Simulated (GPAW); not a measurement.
# CdPbS2 (P1) in GPAW: single point with PBE

Aim: the single point of CdPbS2 with PBE.

Everything below comes from runs of GPAW 26.7.0. Logs are shortened: lines on timing, memory, paths and dates and some standing lists are left out, and cuts for length are marked. The log counts tension as positive stress, the text compression.

## 1. The cell of the first run

The typed cell holds 4 atoms: a = 7.029 Å, b = 7.029 Å, c = 7.029 Å, α = 33.73°, β = 33.73°, γ = 33.73°.

The cell comes from a database or a generator and needn't be the stable form of this composition.

## 2. Single point, PBE (atoms moved at random, drawn with an rms of 0.05 Å)

File run.py:

```python
from ase.dft.bandgap import bandgap
from ase.io import read, write
from ase.units import GPa
from gpaw import GPAW, PW

atoms = read('POSCAR')

calc = GPAW(mode=PW(600),
            xc='PBE',
            kpts={'size': (8, 8, 8), 'gamma': True},
            occupations={'name': 'fermi-dirac', 'width': 0.05},
            nbands=32,
            convergence={'density': 1e-05, 'energy': 1e-05},
            maxiter=150,
            txt='gpaw.txt')
atoms.calc = calc
energy = atoms.get_potential_energy()
forces = atoms.get_forces()
stress = atoms.get_stress()
calc.write('gs.gpw')
write('result.traj', atoms)
print(f'Energy: {energy:.6f} eV')
print('Forces (eV/A):')
print(forces.round(4))
print('Stress (GPa):', (stress / GPa).round(3))
print('Fermi level:', round(calc.get_fermi_level(), 4), 'eV')
print(f'Gap: {bandgap(calc)[0]:.4f} eV, direct: {bandgap(calc, direct=True)[0]:.4f} eV')
```

File POSCAR:

```
CdPbS2
1.0
    2.0392871890      1.1773830075      6.6225889442
   -2.0392871890      1.1773830075      6.6225889442
    0.0000000000     -2.3547660151      6.6225889442
Pb Cd S
1 1 2
Direct
    0.4939940000      0.4964520000      0.5046960000
    0.0013880000     -0.0044560000      0.0079840000
    0.2604580000      0.2595820000      0.2545210000
    0.7425980000      0.7578100000      0.7259460000
```

Potentials or basis: GPAW PAW data sets (gpaw-data 1.2.1), pw.

Run with:

```console
$ OMP_NUM_THREADS=1 python run.py
```

gpaw.txt:

```text
__  _  _
 | _ |_)|_||  |
 |__||  | ||/\| - 26.7.0

Input parameters:
  mode=PW(ecut=600.0),
  convergence={'density': 1e-05, 'energy': 1e-05},
  kpts=MonkhorstPack(size=(8, 8, 8), gamma=True),
  maxiter=150,
  nbands=32,
  occupations=Occupations(name='fermi-dirac', width=0.05),
  xc=XC(name='PBE')

Diagonalizing LCAO Hamiltonian
Converting LCAO to pw mode

       S

       Pb

        S

        Cd

Atoms  # Å, Bohr magnetons
|   | symbol |         x |         y |         z |    initial magnetic moments |
|---|--------|-----------|-----------|-----------|-----------------------------|
| 0 |     Pb | -0.005013 | -0.022307 |  9.901711 | ( 0.0000,  0.0000,  0.0000) |
| 1 |     Cd |  0.011918 | -0.022413 |  0.032557 | ( 0.0000,  0.0000,  0.0000) |
| 2 |      S |  0.001786 |  0.012949 |  5.129599 | ( 0.0000,  0.0000,  0.0000) |
| 3 |      S | -0.031022 |  0.057122 | 14.744227 | ( 0.0000,  0.0000,  0.0000) |

Unit cell  # Å
| periodic |         x |         y |        z |  lengths |    angles |
|----------|-----------|-----------|----------|----------|-----------|
|      yes |  2.039287 |  1.177383 | 6.622589 | 7.028770 | 33.731992 |
|      yes | -2.039287 |  1.177383 | 6.622589 | 7.028770 | 33.731992 |
|      yes |  0.000000 | -2.354766 | 6.622589 | 7.028770 | 33.731992 |

Number of symmetries: 1
Symmetry operations  # r_c * U_cc + t_c -> r_c
|   | kind |            matrix            |
|---|------|------------------------------|
| 0 |  E   |  1, 0, 0,  0, 1, 0,  0, 0, 1 |

BZ-sampling:
  Number of BZ points: 512
  Number of IBZ points: 260

  Monkhorst-Pack size: [8, 8, 8]
  Monkhorst-Pack shift: [0.0625, 0.0625, 0.0625]

K-points  # in reciprocal-cell coordinates
|     |                                coordinates |     weight |
|-----|--------------------------------------------|------------|
|   0 | (  0.00000000,   0.00000000,   0.00000000) | 0.00195312 |
|   1 | (  0.00000000,   0.00000000,   0.12500000) | 0.00390625 |
|   2 | (  0.00000000,   0.00000000,   0.25000000) | 0.00390625 |
|   3 | (  0.00000000,   0.00000000,   0.37500000) | 0.00390625 |
|   4 | (  0.00000000,   0.00000000,   0.50000000) | 0.00195312 |
|   5 | (  0.00000000,   0.12500000,  -0.37500000) | 0.00390625 |
|   6 | (  0.00000000,   0.12500000,  -0.25000000) | 0.00390625 |
|   7 | (  0.00000000,   0.12500000,  -0.12500000) | 0.00390625 |
|   8 | (  0.00000000,   0.12500000,   0.00000000) | 0.00390625 |
|   9 | (  0.00000000,   0.12500000,   0.12500000) | 0.00390625 |
| ... |                                            |            |
| 259 | (  0.50000000,   0.50000000,   0.50000000) | 0.00195312 |

Plane wave coefficients: 3202
Cutoff: 600.0 eV

Spin-components: 1 (collinear spins)
Bands:           32
Projectors:      22
Spin-degeneracy: 2
Datatype:        complex128

Parallelization:
  kpt:    1
  domain: 1
  band:   1

Density:
  Valence electrons: 38.0
  Components: 1
  Grid points: [40 40 40]
  Charge: 0.0  # |e|

Potential:
  Grid points: [40 40 40]

species:
  Pb:
    name:    Lead
    Z:       82.0
    valence: 14
    core:    68
    charge:  0.0  # [|e|]
    compensation charges:
      type: gauss
      rc: 0.38  # [Å]
      lmax: 2
    cutoffs:
      filter: 2.36  # [Å]
      core: 2.43  # [Å]
    projectors
    | kind |    occ | energy [eV] | rcut [Å] |
    |------|--------|-------------|----------|
    |   6s |  2.000 |     -11.969 |    1.259 |
    |   6p |  2.000 |      -3.506 |    1.275 |
    |   5d | 10.000 |     -21.211 |    1.217 |
    |    s |        |      15.243 |    1.259 |
    |    p |        |      23.705 |    1.275 |
    |    d |        |       6.001 |    1.217 |

    Using partial waves for Pb as LCAO basis

  Cd:
    name:    Cadmium
    Z:       48.0
    valence: 12
    core:    36
    charge:  0.0  # [|e|]
    compensation charges:
      type: gauss
      rc: 0.38  # [Å]
      lmax: 2
    cutoffs:
      filter: 2.12  # [Å]
      core: 2.62  # [Å]
    projectors
    | kind |    occ | energy [eV] | rcut [Å] |
    |------|--------|-------------|----------|
    |   5s |  2.000 |      -5.655 |    1.191 |
    |   5p |  0.000 |      -1.186 |    1.228 |
    |   4d | 10.000 |     -11.739 |    1.164 |
    |    s |        |      21.556 |    1.191 |
    |    p |        |      26.026 |    1.228 |
    |    d |        |      15.473 |    1.164 |

    Using partial waves for Cd as LCAO basis

  S:
    name:    Sulfur
    Z:       16.0
    valence: 6
    core:    10
    charge:  0.0  # [|e|]
    compensation charges:
      type: gauss
      rc: 0.24  # [Å]
      lmax: 2
    cutoffs:
      filter: 1.77  # [Å]
      core: 1.66  # [Å]
    projectors
    | kind |    occ | energy [eV] | rcut [Å] |
    |------|--------|-------------|----------|
    |   3s |  2.000 |     -17.254 |    0.974 |
    |   3p |  4.000 |      -7.008 |    0.979 |
    |    s |        |       9.957 |    0.974 |
    |    p |        |      20.203 |    0.979 |
    |    d |        |       0.000 |    0.900 |

    Using partial waves for S as LCAO basis

Reference energy: -741162.821496  # eV

eigensolver:
  PPCG
  Converge bands: occupied
  niter=2

density mixing:
  MSR1-Mixer
  Pratt-step length: 0.05
  Maximum mixing coefficient: 0.75
  Old densities: 10
  SVD Regularization: 0.005
  Good broyden scale: 1.0
  Trust region scale: 1.0
  Backstep threshold: 4.0
  History deletion threshold: 6.0
  Fourier metric: weight=20.0, sigma=0.015

occupation numbers:
  Fermi-Dirac:
    width: 0.0500  # eV

poisson solver:
  ecut: 4800.0  # eV

xc functional:
  name: PBE with 2 nearest neighbor stencil

convergence criteria:
- Maximum integral of absolute [dens]ity change: 1e-05 electrons / valence electron
- Maximum [total energy] change in last 3 cyles: 1e-05 eV / valence electron
- Maximum integral of absolute [eigenst]ate change: 4e-08 eV^2 / valence electron
maximum number of iterations: 150

SCF iterations
|iter     | |      energy | eigst |  dens |
|---------|-|-------------|-------|-------|
|iter:   1| |  -16.006003 | -0.27 |       |
|iter:   2| |  -15.765229 | -1.94 | -1.14 |
|iter:   3| |  -14.992749 | -1.34 | -1.18 |
|iter:   4| |  -14.991875 | -3.33 | -1.77 |
|iter:   5| |  -14.992986 | -3.55 | -2.17 |
|iter:   6| |  -14.991098 | -4.13 | -2.50 |
|iter:   7| |  -14.991152 | -5.69 | -3.21 |
|iter:   8| |  -14.991157c| -6.40 | -3.66 |
|iter:   9| |  -14.991156c| -7.12 | -3.96 |
|iter:  10| |  -14.991156c| -7.61c| -4.68 |
|iter:  11| |  -14.991156c| -8.16c| -5.25c|

Converged in 11 steps
Energy contributions relative to reference atoms: (reference = -741162.821496)

Energy contributions:
  Kinetic:          32.660515
  Coulomb:         -31.720539
  Zero:              0.188498
  External:          0.000000
  Xc:              -16.119630
  Entropy:          -0.000002
  Spinorbit:         0.000000
  ----------------------------
  Free energy:     -14.991157
  Extrapolated:    -14.991156

dipole moment: (-13.338609, 7.689882, -21.198930)  # |e|*Ang

Fermi level: 6.253
Eigenvalues  # (at kpt = [0.000, 0.000, 0.000])
| band index |      eig [eV] | occ [0-2] |
|------------|---------------|-----------|
|          0 |       -10.864 |     2.000 |
|        ... |               |           |
|         11 |        -2.088 |     2.000 |
|         12 |        -1.643 |     2.000 |
|         13 |         3.227 |     2.000 |
|         14 |         4.118 |     2.000 |
|         15 |         4.200 |     2.000 |
|         16 |         4.221 |     2.000 |
|         17 |         4.768 |     2.000 |
|         18 |         4.786 |     2.000 |
|         19 |         7.524 |     0.000 |
|         20 |         9.011 |     0.000 |
|         21 |         9.078 |     0.000 |
|         22 |         9.173 |     0.000 |
|         23 |        13.186 |     0.000 |
|         24 |        13.330 |     0.000 |
|         25 |        13.372 |     0.000 |
|         26 |        13.497 |     0.000 |
|        ... |               |           |
|         31 |        16.051 |     0.000 |

Gap: 0.949 eV
Transition (v -> c):
  (s=0, k=217, n=18, [0.38, 0.38, 0.50]) -> (s=0, k=29, n=19, [0.00, 0.50, 0.00])
Direct/indirect transitions are different
Direct gap: 1.105 eV
Transition at: (s=0, k=259, n=18, [0.50, 0.50, 0.50])

Forces  # eV/Ang
|        x |        y |        z |
|----------|----------|----------|
| -0.00396 |  0.03782 |  0.30029 |  # Pb   0
| -0.02842 |  0.06882 | -0.24462 |  # Cd   1
| -0.03554 |  0.03199 |  0.05622 |  # S    2
|  0.06799 | -0.13884 | -0.11183 |  # S    3

Stress tensor  # eV/Ang^3
|        x |         y |         z |
|----------|-----------|-----------|
| 0.001428 |  0.000977 |  0.001112 |
| 0.000977 |  0.003332 | -0.001037 |
| 0.001112 | -0.001037 |  0.001308 |

# Writing to gs.gpw (mode='')
```

It took 18 min on 1 thread of Arm Neoverse V1, shared host; peak memory 0.88 GiB.

What came out:

* Free energy: -14.9912 eV
* Pressure: -0.3 GPa
* Largest force: 0.303 eV/Å
* Band gap on the k mesh: 0.95 eV, indirect (least direct gap 1.10 eV)

Forces on the atoms (eV/Å):
```
Pb  -0.004  0.038  0.300
Cd  -0.028  0.069 -0.245
S   -0.036  0.032  0.056
S    0.068 -0.139 -0.112
```

Caveat: spin-orbit coupling is left out, which as a rule narrows the gap of such compounds by several tenths of an eV; the program warned that so skewed a cell can give wrong results.
